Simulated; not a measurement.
# Cd2TeS (P3m1): further runs

One crystal, Cd2TeS, is run at these levels: PBE0; tasks: single point, relaxation of cell and atoms.

Program: an electronic-structure code. These are calculated values, not measurements. Logs are shortened: lines on timing, memory, paths and dates and some standing lists are left out, and cuts for length are marked.

**1. The structure**

Symmetry: P3m1, No. 156, trigonal system. The conventional cell has a = 4.442 Å, b = 4.442 Å, c = 7.270 Å, α = 90.00°, β = 90.00°, γ = 120.00°. Te (site symmetry 3m) is surrounded by 4 Cd at 2.81 to 2.87 Å. Cd (site symmetry 3m) has 3 S at 2.66 Å and 1 Te at 2.87 Å as nearest neighbours. Around Cd (site symmetry 3m) lie 1 S at 2.57 Å and 3 Te at 2.81 Å. Around S (site symmetry 3m) lie 4 Cd at 2.57 to 2.66 Å.

The cell comes from a database or a generator and needn't be the stable form of this composition.

**2. Single point, PBE0**

input

```
crystal:
  lattice:
    - [4.4422174482, 0.0, 0.0]
    - [-2.2211087241, 3.8470731593, 0.0]
    - [0.0, 0.0, 7.269635]
  atoms:
    - { symbol: Te, position: [0.0, 0.0, 0.630038] }
    - { symbol: Cd, position: [0.0, 0.0, 0.024255] }
    - { symbol: Cd, position: [0.6666666667, 0.3333333333, 0.473542] }
    - { symbol: S, position: [0.6666666667, 0.3333333333, 0.120165] }
hamiltonian:
  xc: pbe0
  pseudopotentials: { kind: paw }
kpoints:
  mp_grid: { grid: [6, 6, 4] }
scf:
  occupations: { method: fermi_dirac, width: 0.05 }
output:
  forces: true
  stress: true
  eigenvalues: true
```

Potentials or basis: built-in PAW.

Log:

```text
Warning: output.stress: scf.convergence.dr2_threshold = 1e-7 eV (the SCF's general default) is looser than the 4e-10 eV advised for a printed stress (1e-10 eV for each atom of the cell: 4). What an SCF threshold leaves in a stress goes as its square root, and in the free energy as the threshold itself, and one threshold admits the most on a small cell: of the crystals measured, under no hybrid functional and no lock of the moments, on runs that ended without the residual-converged pass, on stresses that held no estimate of that error, the worst erred by over 100 MPa in a component at 1e-7 eV an atom and by under 5 at 1e-10. Set scf.convergence.dr2_threshold to 4e-10 eV or tighter. The threshold is an SCF's pass mark: one that does not reach it within its budget of iterations ends unconverged, or closes short of it on a stop that the run arms, and scf.convergence.dr2_threshold's page says what that costs each kind of run
Warning: output.stress: scf.exx.energy_threshold = 1e-6 eV is looser than the 4e-8 eV advised for a stress under a hybrid functional (1e-8 eV for each atom of the cell: 4). Every SCF of the exchange loop can meet its threshold on dr2 while the loop round them stops early: no threshold on dr2 bounds what that leaves in the stress. Set scf.exx.energy_threshold to 4e-8 eV or tighter. The threshold is the loop's pass mark: a loop that does not reach it within its budget of cycles ends unconverged, and scf.exx.energy_threshold's page has the law
GPUs: using 1 of 1 available (devices: 1).
Engine: dft, x86_64-unknown-linux-gnu
Pseudopotentials: kind: paw
Pseudopotential: Te, paw, valence charge 16, recommended cutoff 420 eV (normal), Te.paw
Pseudopotential: Cd, paw, valence charge 20, recommended cutoff 420 eV (normal), Cd.paw
Pseudopotential: S, paw, valence charge 6, recommended cutoff 420 eV (normal), S.paw
Functional definition: PBE0
  parameter a = 0.25
  parameter kappa = 0.804
  parameter beta = 0.06672455060314922
  exchange = (1 - a)*pbe_x(kappa = kappa, mu = beta*pi^2/3) + a*exact_x
  correlation = pbe_c(beta = beta)
device memory: the entry about to start is reckoned to put 1.4 GiB on a device that reports 78.6 GiB free (of which the cap on the GPU budget leaves the run 18.0 GiB)
GPU FFT provider: cuFFT
GPU libraries: cuBLAS 13.8.2, cuFFT 12.4.0, cuSOLVER 12.3.4
Crystal: 4 atoms, lattice volume = 124.235 Å³
Basis set: ecut = 420 eV, 2431 PW (Γ), exchange–correlation on 60×60×100 points (8 copies of the dense FFT grid, shifted against one another)
Bands: 38, of which v1, the nominal top of the filled ones, is band 31 counted from 1 (30 counted from 0)
Symmetry: 6 space group operations
Space group: P3m1 (ITA 156), of the structure as read, at distance tolerance 5.0e-5 Å
k-points: 24 of 144 (time reversal used)
Non-local potential: Te, projectors of the file, l = 0: 2, l = 1: 2, l = 2: 2, l = 3: 2
Non-local potential: Cd, projectors of the file, l = 0: 3, l = 1: 2, l = 2: 2, l = 3: 1
Non-local potential: S, projectors of the file, l = 0: 2, l = 1: 2, l = 2: 2
PAW form: soft (Blöchl's): semilocal exchange-correlation on the pseudo side does not see the compensation charge
PAW frozen core: Te, regenerated for the run's functional, and the local potential with it (the file was generated under x = pbe(κ = 0.804, μ = 0.2195149727645171), c = pbe(β = 0.06672455060314922))
PAW frozen core: Cd, regenerated for the run's functional, and the local potential with it (the file was generated under x = pbe(κ = 0.804, μ = 0.2195149727645171), c = pbe(β = 0.06672455060314922))
PAW frozen core: S, regenerated for the run's functional, and the local potential with it (the file was generated under x = pbe(κ = 0.804, μ = 0.2195149727645171), c = pbe(β = 0.06672455060314922))
PAW one-centre angular grid: Te, 590 points (default); XC on 64 Gauss nodes
PAW one-centre angular grid: Cd, 590 points (default); XC on 64 Gauss nodes
PAW one-centre angular grid: S, 110 points (default); XC on 64 Gauss nodes
Initial density: superposition of atomic densities (neutral atoms: chi_scale 0, normalization atom), corrected by the library's trained network
Initial wavefunctions: pseudopotential atomic-orbital guess
GPU buffer pool allocated for 45000 grid points (all kernels)
GPU transforms: local potential and band sums: pruned to the plane-wave sphere, on 30×30×50
Functional: x = pbe(κ = 0.804, μ = 0.2195149727645171), c = pbe(β = 0.06672455060314922), warm-up for x = 0.75 pbe(κ = 0.804, μ = 0.2195149727645171) + 0.25 exact, c = pbe(β = 0.06672455060314922)
SCF iter   1: F=—  HF=-24392.959714 eV  |F-HF|=—  |Δ(HF+E_count)|=         —  Δρ=1.43e-3  dr2=3.90e-3  ethr=1.77e-3  ⟨swp⟩=10.5  Hψ=4100  notcnv=0
preconditioner: auto → none  [insulator: Δε(μ)=0.825 eV  Ē_g=11.268 eV  σ=0.050 eV  W_gap=0.66  n_scr=34 (ndim 8)  ℏωp=20.0 eV  f_vac=0.170  D(μ)=0.23/eV (n_scr^D=0)]
iter 2 solved again at ethr=2.89e-7 eV; its pass at ethr=6.29e-6 eV (dr2=1.79e-4 eV) is discarded
SCF iter   2: F=—  HF=-24392.959329 eV  |F-HF|=—  |Δ(HF+E_count)|=   3.85e-4  Δρ=3.62e-4  dr2=1.81e-4  ethr=2.89e-7  ⟨swp⟩=3.2  Hψ=4420  notcnv=0  defer=2
SCF iter   3: F=—  HF=-24392.959415 eV  |F-HF|=—  |Δ(HF+E_count)|=   8.61e-5  Δρ=1.58e-4  dr2=3.57e-5  ethr=2.89e-7  ⟨swp⟩=3.2  Hψ=1889  notcnv=0  defer=2
SCF iter   4: F=—  HF=-24392.959462 eV  |F-HF|=—  |Δ(HF+E_count)|=   4.68e-5  Δρ=9.21e-5  dr2=1.51e-5  ethr=5.75e-8  ⟨swp⟩=3.3  Hψ=2017  notcnv=0  defer=1
[... 44 lines left out ...]
SCF iter   7: F=—  HF=-24403.638970 eV  |F-HF|=—  |Δ(HF+E_count)|=   8.93e-9  Δρ=6.91e-7  dr2=4.19e-9  ethr=2.86e-11  ⟨swp⟩=3.0  Hψ=1851  notcnv=0
Mixer restart at iter 7: flushing history
SCF iter   8: F=—  HF=-24403.638970 eV  |F-HF|=—  |Δ(HF+E_count)|=   2.09e-8  Δρ=7.71e-7  dr2=1.37e-9  ethr=2.30e-12 (applied; sched 1.00e-12)  ⟨swp⟩=4.0  Hψ=2366  notcnv=0
SCF iter   9: F=-24403.638970 eV  HF=-24403.638970 eV  |F-HF|=2.62e-10  |Δ(HF+E_count)|=  3.97e-10  Δρ=4.42e-7  dr2=3.84e-10  ethr=2.03e-12 (applied; sched 1.00e-12)  ⟨swp⟩=3.6  Hψ=2025  notcnv=0
SCF 3 converged in 9 iterations: F = -24403.638970 eV  dr2 = 3.84e-10
  Residual-converged pass: ⟨swp⟩=3.2  Hψ=2194  notcnv=0  max |occ|·‖R‖ = 2.7e-7 eV (tolerance 2.7e-7 eV)  dr2=3.90e-10  dr2_onsite=1.41e-11  max |Δocc| = 1.3e-15
hybrid outer 2: dexx = +1.555e-6 eV, tail = 6.93e-8 eV, Δε = 3.06e-3 eV (about 1.09e-4 eV left of the loop's levels), ΔF = 6.79e-3 eV/Å (tail 1.14e-3)
GPU FFT provider: cuFFT
GPU libraries: cuBLAS 13.8.2, cuFFT 12.4.0, cuSOLVER 12.3.4
GPU buffer pool allocated for 45000 grid points (all kernels)
GPU transforms: local potential and band sums: pruned to the plane-wave sphere, on 30×30×50
Exchange kernel: α = 0.2500, full range, Wigner–Seitz truncation, v(0) = 23495.5104 eV·Å³, q-mesh 6×6×4, nearest image of the exchange supercell L = 26.65 Å, pair-density grid 20×20×32, without the augmentation charges, whose exchange is taken in its separable form by FFT convolution over the k-point mesh (sized by the pseudopotential files, 27×27×50 at the most), smooth part of the exact exchange by density-matrix convolution in up to 8.45 GiB of GPU memory as planned if the GPU has room (build and FFT work areas not counted)
Frozen-core exchange: fock
SCF iter   1: F=—  HF=-24403.638971 eV  |F-HF|=—  |Δ(HF+E_count)|=         —  Δρ=1.88e-6  dr2=2.37e-9  ethr=5.59e-10  ⟨swp⟩=8.0  Hψ=2089  notcnv=0
preconditioner: auto → none  [insulator: Δε(μ)=1.455 eV  Ē_g=13.877 eV  σ=0.050 eV  W_gap=1.00  n_scr=34 (ndim 8)  ℏωp=20.0 eV  f_vac=0.173  D(μ)=0.00/eV (n_scr^D=0)]
SCF iter   2: F=-24403.638971 eV  HF=-24403.638971 eV  |F-HF|=2.29e-10  |Δ(HF+E_count)|=  5.06e-10  Δρ=1.06e-6  dr2=4.62e-10  ethr=3.74e-12  ⟨swp⟩=4.8  Hψ=2207  notcnv=0  defer=7
SCF 4 converged in 2 iterations: F = -24403.638971 eV  dr2 = 4.62e-10
  Residual-converged pass: ⟨swp⟩=3.2  Hψ=2341  notcnv=0  max |occ|·‖R‖ = 2.7e-7 eV (tolerance 2.7e-7 eV)  dr2=4.72e-10  dr2_onsite=6.90e-11  max |Δocc| = 4.2e-16
hybrid outer 3: dexx = +1.089e-9 eV, tail = 1.10e-9 eV, Δε = 2.02e-4 eV (about 4.04e-5 eV left of the loop's levels), ΔF = 1.04e-4 eV/Å (tail 3.10e-4)
hybrid SCF converged: 3 outer / 19 inner (+9 warm-up), last move |dexx| = 1.09e-9 eV, tail = 1.10e-9 eV
Stability not checked: this state was not tested for a lower state beside it, because the functional holds exact exchange (a hybrid, or Hartree-Fock), whose exchange loop this test does not read (fock_operator; see scf.lower_state_search)
Free energy (F): -24403.638971 eV
Frozen-core exchange: fock
Harris-Foulkes:  -24403.638971 eV  (|F-HF|=2.29e-10)
Internal energy: -24403.638971 eV  (E = F + TS)
E sigma→0 (E₀):  -24403.638971 eV
Entropy (-TS):   -0.000000 eV (-0.000 meV/atom)
Fermi energy:    6.863486 eV
--- Per-component energies (eV) ---
  E_band       = -1512.969819
  E_kinetic    = 1296.264546
  E_local      = -9703.833700  (includes V_loc(G=0)·N_el)
  E_nonlocal   = -213.989614
  E_hartree    = 4699.461772
  E_xc         = -441.536309
  E_vxc        = -487.709909  (∫ρ·V_xc dr)
  E_exx        = -258.616724  (= α·E_x^exact, valence–valence)
  E_paw        = -13316.406796  (= ΣΔE_a)
  E_vpaw       = -1285.390499  (= ΣTr[D̂ρ^β])
  E_aug_tail   = -0.000152  (compensation charges beyond the density's cutoff)
  E_ewald      = -6463.505003
  E_core_change = -1.476991  (= ΣΔE_core)
  E_smearing   = -0.000000  (= −TS)
  E_closure    = 0.000001  (closes the sum)
  Σ components = -24403.638971   (vs F -24403.638971, Δ=0.00e0)
--- Forces (eV/Å), atoms counted from 1 ---
  atom   1  Te    -0.00000000     0.00000000    -0.05475111
  atom   2  Cd     0.00000000     0.00000000    -0.01909514
  atom   3  Cd     0.00000000    -0.00000000     0.00518436
  atom   4  S     -0.00000000    -0.00000000     0.06865721
  max |Σ_I F_I| component: 4.68e-6 eV/Å
--- Stress (GPa, compression-positive) ---
       -1.394461       0.000000       0.000000
        0.000000      -1.394461      -0.000000
        0.000000      -0.000000      -1.411856
  P = ⅓ Tr σ = -1.4003 GPa (-14.003 kbar)
--- Band table (eV; the first three rows and the last of 24) ---
  k-point 0: bands = ["-101.4872", "-101.2235", "-61.2320", "-61.2007", "-61.2007", "-60.9492", "-60.9492", "-60.9198", "-32.1586", "-32.1480", "-32.1480", "-32.1223", "-32.1223", "-7.8290", "-5.8822", "-3.7483", "-3.7483", "-3.6661", "-3.5055", "-3.5055", "-3.4636", "-3.4636", "-3.2405", "-3.2405", "-2.9866", "1.0950", "4.3246", "4.3246", "5.3648", "6.1032", "6.1032", "7.5584", "9.7275", "12.7219", "12.7219", "13.0507", "13.8613", "13.8613"]
  k-point 1: bands = ["-101.4872", "-101.2235", "-61.2319", "-61.2007", "-61.2007", "-60.9493", "-60.9493", "-60.9198", "-32.1586", "-32.1480", "-32.1480", "-32.1223", "-32.1223", "-7.8195", "-5.8797", "-3.7477", "-3.7477", "-3.6320", "-3.5142", "-3.5142", "-3.4557", "-3.4557", "-3.2409", "-3.2409", "-3.1442", "1.6027", "4.3391", "4.3566", "4.3566", "6.0512", "6.0512", "8.3696", "9.9274", "12.4447", "12.8060", "12.8060", "13.5822", "13.5822"]
  k-point 2: bands = ["-101.4873", "-101.2235", "-61.2320", "-61.2008", "-61.2008", "-60.9493", "-60.9493", "-60.9199", "-32.1586", "-32.1480", "-32.1480", "-32.1223", "-32.1223", "-7.8097", "-5.8771", "-3.7471", "-3.7471", "-3.5635", "-3.5213", "-3.5213", "-3.4494", "-3.4494", "-3.3255", "-3.2413", "-3.2413", "2.7152", "2.9507", "4.3905", "4.3905", "5.9980", "5.9980", "8.9161", "10.2010", "12.0430", "13.0635", "13.0635", "13.1550", "13.1550"]
  k-point 23: bands = ["-101.4872", "-101.2234", "-61.2320", "-61.2008", "-61.2005", "-60.9492", "-60.9490", "-60.9198", "-32.1582", "-32.1481", "-32.1480", "-32.1217", "-32.1217", "-7.5975", "-5.5601", "-3.6501", "-3.6383", "-3.5581", "-3.4992", "-3.4275", "-3.4111", "-3.2730", "-3.2639", "-2.9794", "-2.6146", "1.2105", "1.5277", "2.7171", "3.5250", "4.0781", "4.7928", "10.5340", "10.8077", "12.0316", "12.3463", "13.2730", "14.1854", "15.3227"]
```

Wall time 37 s (1 × NVIDIA H100 80GB HBM3 with 2 threads of AMD EPYC 7R13 (Zen 3), shared host); peak memory 4.4 GiB.

What came out:

```yaml
Free_energy: -24403.6390 eV
Pressure: -1.4 GPa
Largest_force: 0.069 eV/Å
Band_gap_on_the_k_mesh: 1.46 eV, direct
```

Forces on the atoms (eV/Å):
```
Te   0.000  0.000 -0.055
Cd   0.000  0.000 -0.019
Cd   0.000  0.000  0.005
S    0.000  0.000  0.069
```

Caveat: spin-orbit coupling is left out, which moves the levels of the heavy elements; the PAW data sets come from PBE, with cores solved anew for the run's functional, which leaves a small shift of forces and pressure; the thresholds are loose for stress.

**3. Relaxation of cell and atoms, PBE0**

Edit input of step 2 so:

```diff
@@ -14,3 +14,3 @@
 kpoints:
-  mp_grid: { grid: [6, 6, 4] }
+  mp_grid: { grid: [4, 4, 2] }
 scf:
@@ -21 +21,5 @@
   eigenvalues: true
+relax:
+  f_tol: 0.01
+  max_steps: 40
+  cell: { stress_tol: 0.05 }
```

Potentials or basis: built-in PAW.

Run time: 55 s. Hardware: 1 × NVIDIA H100 80GB HBM3 with 2 threads of AMD EPYC 7R13 (Zen 3), shared host; peak memory 2.1 GiB.

The run converged. Its results:

```
Free energy                            : -24403.6185 eV
Relaxed volume                         : 30.17 Å³/atom
Relaxed cell                           : a = 4.402 Å, b = 4.402 Å, c = 7.191 Å, α = 90.00°, β = 90.00°, γ = 120.00°
Space group after relaxing (to 0.05 Å) : P3m1 (No. 156)
Energy gained by relaxing              : 3.8 meV/atom
Ionic steps                            : 5
Pressure after relaxing                : 0.0 GPa
Largest force after relaxing           : 0.005 eV/Å
Band gap on the k mesh                 : 1.57 eV, direct
```

Forces in eV/Å, atoms in the order of the input:
```
Te   0.000  0.000  0.005
Cd   0.000  0.000 -0.002
Cd   0.000  0.000 -0.003
S    0.000  0.000 -0.001
```

Step by step:
| step | energy change (eV) | largest force (eV/Å) | volume (Å³) |
| --- | --- | --- | --- |
| 1 | 0.0000 | 0.0723 | 124.23 |
| 2 | -0.0129 | 0.1398 | 118.94 |
| 3 | -0.0178 | 0.0141 | 120.72 |
| 4 | -0.0178 | 0.0053 | 120.68 |
| 5 | -0.0152 | 0.0053 | 120.68 |

Final structure:
```
CELL_PARAMETERS angstrom
4.40194 0.00000 0.00000
-2.20097 3.81219 0.00000
0.00000 0.00000 7.19125
ATOMIC_POSITIONS crystal
Te 0.00000 0.00000 0.62999
Cd 0.00000 0.00000 0.02418
Cd 0.66667 0.33333 0.47347
S 0.66667 0.33333 0.12036
```

Levels at points of the mesh, in eV from the valence-band top:
```csv
k point,band 28,band 29,band 30,band 31,band 32,band 33,band 34,band 35
"(0.00, 0.00, 0.00)",-1.83,-0.75,0.00,0.00,1.57,3.72,6.62,6.62
"(0.00, 0.00, -0.50)",-1.76,-1.76,-0.11,-0.11,2.89,4.23,5.99,6.98
"(0.00, -0.50, 0.00)",-3.36,-2.77,-1.93,-0.99,3.87,4.33,5.50,7.07
"(0.00, -0.50, -0.50)",-2.61,-2.33,-1.62,-1.24,3.62,4.02,5.42,5.68
```

Caveat: the k mesh is coarse (spacing up to 0.43 Å⁻¹), so the values aren't converged, least of all with exact exchange; the plane-wave basis is chosen anew once the cell has moved, so the energies of steps on either side of that aren't comparable; spin-orbit coupling is left out, which moves the levels of the heavy elements; the PAW data sets come from PBE, with cores solved anew for the run's functional, which leaves a small shift of forces and pressure.
